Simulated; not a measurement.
**CdTe: energy over volume and cell shape**

A grid of calculations on CdTe (F-43m, No. 216; 2 atoms in the cell), to see where the energy is lowest and how it rises around there.

The COD entry's cell or inner coordinates are ideal or old and differ from later refinements, so a difference from it is no clean test against experiment.

Program: an electronic-structure code. Level of theory: DFT PBE, scalar-relativistic, plane waves, PAW. These are calculated values, not measurements.

3 further runs of the same task are left out: 3 set aside as unsound or not needed.

## Step 1: The structure to begin with

It takes space group F-43m (No. 216, cubic). Conventional cell: a = 6.617 Å, b = 6.617 Å, c = 6.617 Å, α = 90.00°, β = 90.00°, γ = 90.00°. Cd (site symmetry -43m) is surrounded by 4 Te at 2.87 Å. Around Te (site symmetry -43m) lie 4 Cd at 2.87 Å.

Coordinates:

```
Cd Te
1.0
     0.00000    3.30869    3.30869
     3.30869    0.00000    3.30869
     3.30869    3.30869    0.00000
Cd Te
1 1
Direct
  0.00000 0.00000 0.00000
  0.75000 0.75000 0.75000
```

This cell was relaxed beforehand with the same method: volume 36.22 Å³/atom, gap on the mesh 0.59 eV.

## Step 2: Plan of the scan

The energy is mapped over volume and the cell's shape.

- volume per atom: 5 values from 31.88 to 40.57 Å³
- c/a of the conventional cell: 5 values from 0.834 to 1.200

Nothing else is relaxed (symmetry fixes all fractional coordinates). Energies count from the relaxed crystal. Points are written as (first, second).

Below, 8 of the grid's runs; all are launched alike.

## Step 3: Point (36.22 Å³, 1.200)

File input.yaml:

```yaml
crystal:
  lattice:
    - [0.0, 3.7354817668, 3.1139394522]
    - [3.1139394522, 0.0, 3.1139394522]
    - [3.1139394522, 3.7354817668, 0.0]
  atoms:
    - { symbol: Cd, position: [0.0, 0.0, 0.0] }
    - { symbol: Te, position: [0.75, 0.75, 0.75] }
basis:
  ecutwfc: 420
kpoints:
  mp_grid: { grid: [10, 10, 10] }
hamiltonian:
  xc: pbe
scf:
  occupations: { method: gaussian, width: 0.05 }
output:
  forces: true
  stress: true
  eigenvalues: true
```

The run is started by

```bash
$ dft run input.yaml --threads 1 --pin off --max-ram 2048MiB --backend cpu --events-out ev --progress --plain --runs-dir out
```

Standard output:

```text
Warning: RAYON_NUM_THREADS=1 ignored (pool sized by the plan → 1); use --threads N
Engine: dft, aarch64-unknown-linux-gnu
Pseudopotentials: kind: paw
Pseudopotential: Cd, paw, valence charge 20, recommended cutoff 420 eV (normal), Cd.paw
Pseudopotential: Te, paw, valence charge 16, recommended cutoff 420 eV (normal), Te.paw
Functional definition: PBE
  parameter kappa = 0.804
  parameter beta = 0.06672455060314922
  exchange = pbe_x(kappa = kappa, mu = beta*pi^2/3)
  correlation = pbe_c(beta = beta)
Crystal: 2 atoms, lattice volume = 72.443 Å³
Basis set: ecut = 420 eV, 1437 PW (Γ), exchange–correlation on 72×60×72 points (8 copies of the dense FFT grid, shifted against one another)
Bands: 22, of which v1, the nominal top of the filled ones, is band 18 counted from 1 (17 counted from 0)
Symmetry: 8 space group operations
Space group: I-4m2 (ITA 119), of the structure as read, at distance tolerance 4.2e-5 Å
k-points: 102 of 1000 (time reversal used)
Non-local potential: Cd, projectors of the file, l = 0: 3, l = 1: 2, l = 2: 2, l = 3: 1
Non-local potential: Te, projectors of the file, l = 0: 2, l = 1: 2, l = 2: 2, l = 3: 2
PAW form: soft (Blöchl's): semilocal exchange-correlation on the pseudo side does not see the compensation charge
PAW one-centre angular grid: Cd, 590 points (default); XC on 64 Gauss nodes
PAW one-centre angular grid: Te, 590 points (default); XC on 64 Gauss nodes
Initial density: superposition of atomic densities (neutral atoms: chi_scale 0, normalization atom), corrected by the library's trained network
Initial wavefunctions: pseudopotential atomic-orbital guess
Functional: x = pbe(κ = 0.804, μ = 0.2195149727645171), c = pbe(β = 0.06672455060314922)
SCF iter   1: F=—  HF=-15235.237639 eV  |F-HF|=—  |Δ(HF+E_count)|=         —  Δρ=1.27e-3  dr2=2.88e-3  ethr=1.77e-3  ⟨swp⟩=6.1  Hψ=10626  notcnv=0
preconditioner: auto → none  [insulator: Δε(μ)=0.161 eV  Ē_g=11.096 eV  σ=0.050 eV  W_gap=0.98  n_scr=14 (ndim 8)  ℏωp=18.5 eV  f_vac=0.199  D(μ)=0.01/eV (n_scr^D=0)  ε∞_Penn≈3.8]
SCF iter   2: F=—  HF=-15235.237392 eV  |F-HF|=—  |Δ(HF+E_count)|=   2.47e-4  Δρ=5.11e-4  dr2=2.02e-4  ethr=7.99e-6  ⟨swp⟩=2.1  Hψ=4289  notcnv=0
SCF iter   3: F=—  HF=-15235.237518 eV  |F-HF|=—  |Δ(HF+E_count)|=   1.26e-4  Δρ=2.08e-4  dr2=3.46e-5  ethr=5.61e-7  ⟨swp⟩=2.0  Hψ=3060  notcnv=0
SCF iter   4: F=—  HF=-15235.237570 eV  |F-HF|=—  |Δ(HF+E_count)|=   5.25e-5  Δρ=1.01e-4  dr2=9.73e-6  ethr=9.61e-8  ⟨swp⟩=2.0  Hψ=3131  notcnv=0
SCF iter   5: F=—  HF=-15235.237588 eV  |F-HF|=—  |Δ(HF+E_count)|=   1.81e-5  Δρ=2.51e-5  dr2=5.40e-7  ethr=2.70e-8  ⟨swp⟩=2.0  Hψ=3163  notcnv=0
SCF iter   6: F=-15235.237590 eV  HF=-15235.237590 eV  |F-HF|=4.92e-8  |Δ(HF+E_count)|=   1.97e-6  Δρ=4.21e-6  dr2=1.32e-8  ethr=2.78e-10  ⟨swp⟩=7.0  Hψ=10301  notcnv=0
SCF 1 converged in 6 iterations: F = -15235.237590 eV  dr2 = 1.32e-8
SCF converged after 6 iterations
Free energy (F): -15235.237590 eV
Harris-Foulkes:  -15235.237590 eV  (|F-HF|=4.92e-8)
Internal energy: -15235.237587 eV  (E = F + TS)
E sigma→0 (E₀):  -15235.237589 eV
Entropy (-TS):   -0.000003 eV (-0.001 meV/atom)
Fermi energy:    6.931953 eV
--- Per-component energies (eV) ---
  E_band       = -814.490031
  E_kinetic    = 684.362454
  E_local      = -5518.322877  (includes V_loc(G=0)·N_el)
  E_nonlocal   = -276.720882
  E_hartree    = 2770.969160
  E_xc         = -300.289069
  E_vxc        = -324.748027  (∫ρ·V_xc dr)
  E_paw        = -8746.085565  (= ΣΔE_a)
  E_vpaw       = -921.001694  (= ΣTr[D̂ρ^β])
  E_aug_tail   = -0.000164  (compensation charges beyond the density's cutoff)
  E_ewald      = -3849.150644
  E_smearing   = -0.000003  (= −TS)
  E_closure    = 0.000000  (closes the sum)
  Σ components = -15235.237590   (vs F -15235.237590, Δ=0.00e0)
--- Forces (eV/Å), atoms counted from 1 ---
  atom   1  Cd    -0.00000000     0.00000000     0.00000000
  atom   2  Te     0.00000000     0.00000000    -0.00000000
  max |Σ_I F_I| component: 1.01e-16 eV/Å
--- Stress (GPa, compression-positive) ---
        0.988507      -0.000000       0.000000
        0.000000      -3.105185       0.000000
        0.000000       0.000000       0.988507
  P = ⅓ Tr σ = -0.3761 GPa (-3.761 kbar)
--- Band table (eV; the first three rows and the last of 102) ---
  k-point 0: bands = ["-95.3924", "-56.4656", "-56.4656", "-56.4325", "-29.2637", "-29.2576", "-29.2576", "-29.2230", "-29.2182", "-4.1842", "-1.5049", "-1.4526", "-1.4526", "-1.2732", "-1.2664", "6.0736", "6.8353", "6.8353", "7.0192", "11.3922", "11.3922", "11.4640"]
  k-point 1: bands = ["-95.3924", "-56.4656", "-56.4656", "-56.4325", "-29.2637", "-29.2576", "-29.2576", "-29.2229", "-29.2182", "-4.1492", "-1.4938", "-1.4472", "-1.4369", "-1.2693", "-1.2684", "5.5533", "6.3274", "6.7858", "7.7967", "11.0986", "11.5311", "11.7119"]
  k-point 2: bands = ["-95.3924", "-56.4656", "-56.4656", "-56.4325", "-29.2636", "-29.2576", "-29.2576", "-29.2227", "-29.2183", "-4.0572", "-1.4729", "-1.4332", "-1.3799", "-1.2733", "-1.2522", "4.5368", "6.0289", "6.6666", "8.3065", "11.0141", "11.8716", "12.1070"]
  k-point 101: bands = ["-95.3924", "-56.4656", "-56.4656", "-56.4325", "-29.2637", "-29.2575", "-29.2575", "-29.2233", "-29.2181", "-3.7851", "-1.3424", "-1.3424", "-1.3176", "-1.2569", "-1.0369", "2.1344", "5.5163", "5.5163", "9.8685", "10.1339", "14.1561", "15.3353"]
```

Run time: 11 s. Hardware: 1 thread of Arm Neoverse V2, shared host; peak memory 0.44 GiB.

On the map this point reads 51 meV/atom.

## Step 4: The run at (36.22 Å³, 0.834)

Edit input.yaml of step 3 so:

```diff
@@ -2,5 +2,5 @@
   lattice:
-    - [0.0, 3.7354817668, 3.1139394522]
-    - [3.1139394522, 0.0, 3.1139394522]
-    - [3.1139394522, 3.7354817668, 0.0]
+    - [0.0, 2.930628622, 3.5156293451]
+    - [3.5156293451, 0.0, 3.5156293451]
+    - [3.5156293451, 2.930628622, 0.0]
   atoms:
```

The run is started by

```bash
$ dft run input.yaml --threads 1 --pin off --max-ram 2048MiB --backend cpu --events-out ev --progress --plain --runs-dir out
```

Standard output:

```text
Warning: RAYON_NUM_THREADS=1 ignored (pool sized by the plan → 1); use --threads N
[... 9 set-up lines as earlier in the session ...]
Crystal: 2 atoms, lattice volume = 72.443 Å³
Basis set: ecut = 420 eV, 1413 PW (Γ), exchange–correlation on 64×72×64 points (8 copies of the dense FFT grid, shifted against one another)
Bands: 22, of which v1, the nominal top of the filled ones, is band 18 counted from 1 (17 counted from 0)
[... 2 set-up lines as earlier in the session ...]
k-points: 102 of 1000 (time reversal used)
[... 8 set-up lines as earlier in the session ...]
SCF iter   1: F=—  HF=-15235.274125 eV  |F-HF|=—  |Δ(HF+E_count)|=         —  Δρ=1.38e-3  dr2=3.59e-3  ethr=1.77e-3  ⟨swp⟩=6.0  Hψ=10629  notcnv=0
preconditioner: auto → none  [insulator: Δε(μ)=0.210 eV  Ē_g=11.099 eV  σ=0.050 eV  W_gap=1.00  n_scr=14 (ndim 8)  ℏωp=18.5 eV  f_vac=0.198  D(μ)=0.00/eV (n_scr^D=0)  ε∞_Penn≈3.8]
SCF iter   2: F=—  HF=-15235.273355 eV  |F-HF|=—  |Δ(HF+E_count)|=   7.70e-4  Δρ=5.51e-4  dr2=2.11e-4  ethr=9.99e-6  ⟨swp⟩=2.0  Hψ=4322  notcnv=0
SCF iter   3: F=—  HF=-15235.273386 eV  |F-HF|=—  |Δ(HF+E_count)|=   3.12e-5  Δρ=1.83e-4  dr2=2.46e-5  ethr=5.86e-7  ⟨swp⟩=2.9  Hψ=3980  notcnv=0
SCF iter   4: F=—  HF=-15235.273420 eV  |F-HF|=—  |Δ(HF+E_count)|=   3.38e-5  Δρ=7.92e-5  dr2=4.92e-6  ethr=6.82e-8  ⟨swp⟩=2.1  Hψ=3118  notcnv=0
SCF iter   5: F=—  HF=-15235.273432 eV  |F-HF|=—  |Δ(HF+E_count)|=   1.15e-5  Δρ=1.97e-5  dr2=2.34e-7  ethr=1.37e-8  ⟨swp⟩=2.0  Hψ=3163  notcnv=0
SCF iter   6: F=-15235.273433 eV  HF=-15235.273433 eV  |F-HF|=1.34e-8  |Δ(HF+E_count)|=   1.08e-6  Δρ=2.38e-6  dr2=3.76e-9  ethr=2.78e-10  ⟨swp⟩=6.6  Hψ=9806  notcnv=0
SCF 1 converged in 6 iterations: F = -15235.273433 eV  dr2 = 3.76e-9
SCF converged after 6 iterations
Free energy (F): -15235.273433 eV
Harris-Foulkes:  -15235.273433 eV  (|F-HF|=1.34e-8)
Internal energy: -15235.273432 eV  (E = F + TS)
E sigma→0 (E₀):  -15235.273433 eV
Entropy (-TS):   -0.000000 eV (-0.000 meV/atom)
Fermi energy:    6.956808 eV
--- Per-component energies (eV) ---
  E_band       = -814.601730
  E_kinetic    = 684.318718
  E_local      = -5517.853437  (includes V_loc(G=0)·N_el)
  E_nonlocal   = -276.715800
  E_hartree    = 2770.701901
  E_xc         = -300.279573
  E_vxc        = -324.737273  (∫ρ·V_xc dr)
  E_paw        = -8746.097957  (= ΣΔE_a)
  E_vpaw       = -921.019947  (= ΣTr[D̂ρ^β])
  E_aug_tail   = -0.000155  (compensation charges beyond the density's cutoff)
  E_ewald      = -3849.347130
  E_smearing   = -0.000000  (= −TS)
  E_closure    = 0.000000  (closes the sum)
  Σ components = -15235.273433   (vs F -15235.273433, Δ=0.00e0)
--- Forces (eV/Å), atoms counted from 1 ---
  atom   1  Cd    -0.00000000     0.00000000    -0.00000000
  atom   2  Te     0.00000000    -0.00000000    -0.00000000
  max |Σ_I F_I| component: 6.94e-17 eV/Å
--- Stress (GPa, compression-positive) ---
       -1.174095       0.000000      -0.000000
        0.000000       0.989678      -0.000000
       -0.000000       0.000000      -1.174095
  P = ⅓ Tr σ = -0.4528 GPa (-4.528 kbar)
--- Band table (eV; the first three rows and the last of 102) ---
  k-point 0: bands = ["-95.3846", "-56.4686", "-56.4360", "-56.4360", "-29.2787", "-29.2721", "-29.2518", "-29.2518", "-29.2391", "-4.1875", "-1.4735", "-1.4735", "-1.4435", "-1.2756", "-1.2543", "6.4377", "6.4377", "6.8380", "7.0756", "11.3722", "11.4439", "11.4439"]
  k-point 1: bands = ["-95.3846", "-56.4686", "-56.4360", "-56.4360", "-29.2787", "-29.2721", "-29.2518", "-29.2518", "-29.2391", "-4.1531", "-1.4683", "-1.4599", "-1.4293", "-1.2744", "-1.2541", "5.6490", "6.3392", "6.6646", "7.8416", "11.1387", "11.5271", "11.6653"]
  k-point 2: bands = ["-95.3846", "-56.4686", "-56.4360", "-56.4360", "-29.2787", "-29.2720", "-29.2518", "-29.2517", "-29.2391", "-4.0626", "-1.4561", "-1.4379", "-1.3692", "-1.2694", "-1.2487", "4.5627", "6.1032", "6.5311", "8.3670", "11.1365", "11.6214", "12.1820"]
  k-point 101: bands = ["-95.3846", "-56.4686", "-56.4360", "-56.4360", "-29.2791", "-29.2715", "-29.2511", "-29.2511", "-29.2393", "-3.7017", "-1.3737", "-1.3429", "-1.3429", "-1.2268", "-0.7018", "3.2067", "4.5376", "4.5376", "8.4147", "9.0776", "15.3821", "15.3821"]
```

Run time: 11 s. Hardware: 1 thread of Arm Neoverse V2, shared host; peak memory 0.44 GiB.

On the map this point reads 33 meV/atom.

## Step 5: Changing settings: xc revpbe, chi_scale 0.0, lower_state_search light, ecutwfc left out

Edit input.yaml of step 4 so:

```diff
@@ -8,4 +8,2 @@
     - { symbol: Te, position: [0.75, 0.75, 0.75] }
-basis:
-  ecutwfc: 420
 kpoints:
@@ -13,8 +11,10 @@
 hamiltonian:
-  xc: pbe
+  xc: revpbe
 scf:
   occupations: { method: gaussian, width: 0.05 }
+  initial_density: { chi_scale: 0.0 }
+  lower_state_search: light
 output:
   forces: true
+  eigenvalues: true
   stress: true
-  eigenvalues: true
```

The run is started by

```bash
$ dft run input.yaml --threads 1 --pin off --max-ram 2048MiB --backend cpu --events-out ev --progress --plain --runs-dir out
```

Standard output:

```text
Warning: RAYON_NUM_THREADS=1 ignored (pool sized by the plan → 1); use --threads N
[... 4 set-up lines as earlier in the session ...]
Functional definition: revPBE
  parameter kappa = 1.245
[... 3 set-up lines as earlier in the session ...]
Crystal: 2 atoms, lattice volume = 72.443 Å³
Basis set: ecut = 420 eV, 1413 PW (Γ), exchange–correlation on 64×72×64 points (8 copies of the dense FFT grid, shifted against one another)
Bands: 22, of which v1, the nominal top of the filled ones, is band 18 counted from 1 (17 counted from 0)
[... 2 set-up lines as earlier in the session ...]
k-points: 102 of 1000 (time reversal used)
[... 3 set-up lines as earlier in the session ...]
PAW frozen core: Cd, regenerated for the run's functional, and the local potential with it (the file was generated under x = pbe(κ = 0.804, μ = 0.2195149727645171), c = pbe(β = 0.06672455060314922))
PAW frozen core: Te, regenerated for the run's functional, and the local potential with it (the file was generated under x = pbe(κ = 0.804, μ = 0.2195149727645171), c = pbe(β = 0.06672455060314922))
[... 2 set-up lines as earlier in the session ...]
Initial density: superposition of atomic densities (chi_scale 0, normalization cell)
[... 1 set-up line as earlier in the session ...]
Functional: x = revpbe(κ = 1.245, μ = 0.2195149727645171), c = pbe(β = 0.06672455060314922)
SCF iter   1: F=—  HF=-15247.761662 eV  |F-HF|=—  |Δ(HF+E_count)|=         —  Δρ=2.29e-2  dr2=8.30e-1  ethr=3.10e-3  ⟨swp⟩=5.4  Hψ=10423  notcnv=0
preconditioner: auto → none  [insulator: Δε(μ)=0.772 eV  Ē_g=10.706 eV  σ=0.050 eV  W_gap=1.00  n_scr=14 (ndim 8)  ℏωp=18.5 eV  f_vac=0.172  D(μ)=0.00/eV (n_scr^D=0)  ε∞_Penn≈4.0]
SCF iter   2: F=—  HF=-15247.544289 eV  |F-HF|=—  |Δ(HF+E_count)|=   2.17e-1  Δρ=1.35e-2  dr2=9.62e-2  ethr=2.31e-3  ⟨swp⟩=3.0  Hψ=4686  notcnv=0
SCF iter   3: F=—  HF=-15247.522634 eV  |F-HF|=—  |Δ(HF+E_count)|=   2.17e-2  Δρ=4.77e-3  dr2=1.36e-2  ethr=2.67e-4  ⟨swp⟩=3.0  Hψ=4676  notcnv=0
SCF iter   4: F=—  HF=-15247.524326 eV  |F-HF|=—  |Δ(HF+E_count)|=   1.69e-3  Δρ=1.75e-3  dr2=1.48e-3  ethr=3.77e-5  ⟨swp⟩=2.6  Hψ=3773  notcnv=0
SCF iter   5: F=—  HF=-15247.524535 eV  |F-HF|=—  |Δ(HF+E_count)|=   2.09e-4  Δρ=3.10e-4  dr2=3.39e-5  ethr=4.10e-6  ⟨swp⟩=2.0  Hψ=3158  notcnv=0
SCF iter   6: F=—  HF=-15247.524602 eV  |F-HF|=—  |Δ(HF+E_count)|=   6.75e-5  Δρ=5.67e-5  dr2=1.36e-6  ethr=9.41e-8  ⟨swp⟩=2.0  Hψ=3162  notcnv=0
SCF iter   7: F=-15247.524606 eV  HF=-15247.524606 eV  |F-HF|=3.36e-8  |Δ(HF+E_count)|=   4.00e-6  Δρ=6.10e-6  dr2=3.29e-8  ethr=2.78e-10  ⟨swp⟩=8.0  Hψ=10727  notcnv=0
SCF 1 converged in 7 iterations: F = -15247.524606 eV  dr2 = 3.29e-8
SCF converged after 7 iterations
Free energy (F): -15247.524606 eV
Harris-Foulkes:  -15247.524606 eV  (|F-HF|=3.36e-8)
Internal energy: -15247.524606 eV  (E = F + TS)
E sigma→0 (E₀):  -15247.524606 eV
Fermi energy:    7.096841 eV
--- Per-component energies (eV) ---
  E_band       = -811.359275
  E_kinetic    = 684.233700
  E_local      = -5518.019461  (includes V_loc(G=0)·N_el)
  E_nonlocal   = -278.115196
  E_hartree    = 2772.792878
  E_xc         = -300.715268
  E_vxc        = -324.657025  (∫ρ·V_xc dr)
  E_paw        = -8758.245675  (= ΣΔE_a)
  E_vpaw       = -920.380831  (= ΣTr[D̂ρ^β])
  E_aug_tail   = -0.000152  (compensation charges beyond the density's cutoff)
  E_ewald      = -3849.347130
  E_core_change = -0.108301  (= ΣΔE_core)
  E_smearing   = -0.000000  (= −TS)
  E_closure    = 0.000000  (closes the sum)
  Σ components = -15247.524606   (vs F -15247.524606, Δ=0.00e0)
--- Forces (eV/Å), atoms counted from 1 ---
  atom   1  Cd    -0.00000000     0.00000000     0.00000000
  atom   2  Te    -0.00000000    -0.00000000     0.00000000
  max |Σ_I F_I| component: 7.29e-17 eV/Å
--- Stress (GPa, compression-positive) ---
       -0.013526       0.000000      -0.000000
        0.000000       1.997911      -0.000000
       -0.000000      -0.000000      -0.013526
  P = ⅓ Tr σ = 0.6570 GPa (6.570 kbar)
--- Band table (eV; the first three rows and the last of 102) ---
  k-point 0: bands = ["-95.3109", "-56.3977", "-56.3635", "-56.3635", "-29.1786", "-29.1722", "-29.1514", "-29.1514", "-29.1386", "-4.0664", "-1.3969", "-1.3969", "-1.3649", "-1.1979", "-1.1798", "6.5257", "6.5257", "6.9235", "7.2702", "11.5145", "11.5742", "11.5742"]
  k-point 1: bands = ["-95.3109", "-56.3977", "-56.3635", "-56.3635", "-29.1786", "-29.1722", "-29.1514", "-29.1513", "-29.1386", "-4.0325", "-1.3917", "-1.3828", "-1.3509", "-1.1967", "-1.1795", "5.7691", "6.4281", "6.7547", "8.0001", "11.2938", "11.6586", "11.8034"]
  k-point 2: bands = ["-95.3109", "-56.3977", "-56.3635", "-56.3635", "-29.1786", "-29.1721", "-29.1513", "-29.1512", "-29.1386", "-3.9434", "-1.3796", "-1.3603", "-1.2908", "-1.1917", "-1.1734", "4.6862", "6.1940", "6.6208", "8.5263", "11.3085", "11.7581", "12.3260"]
  k-point 101: bands = ["-95.3109", "-56.3977", "-56.3636", "-56.3636", "-29.1790", "-29.1716", "-29.1507", "-29.1507", "-29.1388", "-3.5907", "-1.2974", "-1.2673", "-1.2673", "-1.1495", "-0.6153", "3.3208", "4.6423", "4.6423", "8.5751", "9.2843", "15.5374", "15.5374"]
```

Wall time 13 s (1 thread of Arm Neoverse V2, shared host); peak memory 0.43 GiB.

```
    run     ending   energy change  pressure (GPa)  gap (eV)  force (eV/Å)  cycles  time
 step 4  converged               -            -0.5      0.24          0.00       6  11 s
variant  converged  not comparable             0.7      0.35          0.00       7  13 s
```

A change of functional puts the total energy on another scale; the pressure goes from -0.5 to 0.7 GPa and the gap on the mesh goes from 0.24 to 0.35 eV. 

## Step 6: The run at (38.40 Å³, 1.000)

Edit input.yaml of step 4 so:

```diff
@@ -2,5 +2,5 @@
   lattice:
-    - [0.0, 2.930628622, 3.5156293451]
-    - [3.5156293451, 0.0, 3.5156293451]
-    - [3.5156293451, 2.930628622, 0.0]
+    - [0.0, 3.3735842256, 3.3735842256]
+    - [3.3735842256, 0.0, 3.3735842256]
+    - [3.3735842256, 3.3735842256, 0.0]
   atoms:
```

The run is started by

```bash
$ dft run input.yaml --threads 1 --pin off --max-ram 2048MiB --backend cpu --events-out ev --progress --plain --runs-dir out
```

Standard output:

```text
[... 31 lines left out ...]
SCF 1 converged in 6 iterations: F = -15235.314227 eV  dr2 = 4.48e-9
SCF converged after 6 iterations
Free energy (F): -15235.314227 eV
Harris-Foulkes:  -15235.314227 eV  (|F-HF|=2.22e-8)
Internal energy: -15235.314227 eV  (E = F + TS)
E sigma→0 (E₀):  -15235.314227 eV
Fermi energy:    6.079289 eV
--- Per-component energies (eV) ---
  E_band       = -837.313210
  E_kinetic    = 683.567874
  E_local      = -5679.201514  (includes V_loc(G=0)·N_el)
  E_nonlocal   = -276.715563
  E_hartree    = 2840.191191
  E_xc         = -299.846596
  E_vxc        = -324.135597  (∫ρ·V_xc dr)
  E_paw        = -8746.190080  (= ΣΔE_a)
  E_vpaw       = -921.213049  (= ΣTr[D̂ρ^β])
  E_aug_tail   = -0.000154  (compensation charges beyond the density's cutoff)
  E_ewald      = -3757.119385
  E_smearing   = -0.000000  (= −TS)
  E_closure    = 0.000000  (closes the sum)
  Σ components = -15235.314227   (vs F -15235.314227, Δ=0.00e0)
--- Forces (eV/Å), atoms counted from 1 ---
  atom   1  Cd    -0.00000000     0.00000000    -0.00000000
  atom   2  Te     0.00000000    -0.00000000     0.00000000
  max |Σ_I F_I| component: 1.32e-16 eV/Å
--- Stress (GPa, compression-positive) ---
       -1.770445      -0.000000      -0.000000
        0.000000      -1.770445       0.000000
        0.000000       0.000000      -1.770445
  P = ⅓ Tr σ = -1.7704 GPa (-17.704 kbar)
--- Band table (eV; the first three rows and the last of 47) ---
  k-point 0: bands = ["-96.0138", "-57.0758", "-57.0758", "-57.0758", "-29.9248", "-29.9248", "-29.9248", "-29.9205", "-29.9205", "-4.6911", "-2.0703", "-2.0703", "-2.0703", "-1.8884", "-1.8884", "5.8662", "5.8662", "5.8662", "6.2860", "10.5391", "10.5391", "10.5391"]
  k-point 1: bands = ["-96.0138", "-57.0758", "-57.0758", "-57.0758", "-29.9248", "-29.9248", "-29.9248", "-29.9205", "-29.9205", "-4.6627", "-2.0652", "-2.0652", "-2.0454", "-1.8887", "-1.8887", "4.9836", "5.7964", "5.7964", "7.0218", "10.4619", "10.6584", "10.6584"]
  k-point 2: bands = ["-96.0138", "-57.0758", "-57.0758", "-57.0758", "-29.9248", "-29.9248", "-29.9248", "-29.9205", "-29.9205", "-4.5885", "-2.0527", "-2.0527", "-1.9676", "-1.8889", "-1.8889", "3.9311", "5.6278", "5.6278", "7.5499", "10.6758", "10.9125", "10.9125"]
  k-point 46: bands = ["-96.0138", "-57.0758", "-57.0758", "-57.0758", "-29.9249", "-29.9247", "-29.9245", "-29.9205", "-29.9203", "-4.3088", "-1.9844", "-1.9772", "-1.9126", "-1.8824", "-1.4777", "2.2106", "4.0250", "4.1569", "9.5389", "10.1415", "11.7810", "12.4083"]
```

Wall time 6.3 s (1 thread of Arm Neoverse V2, shared host); peak memory 0.38 GiB.

Energy on the map's scale: 13 meV/atom.

[end of part 1 of 2]
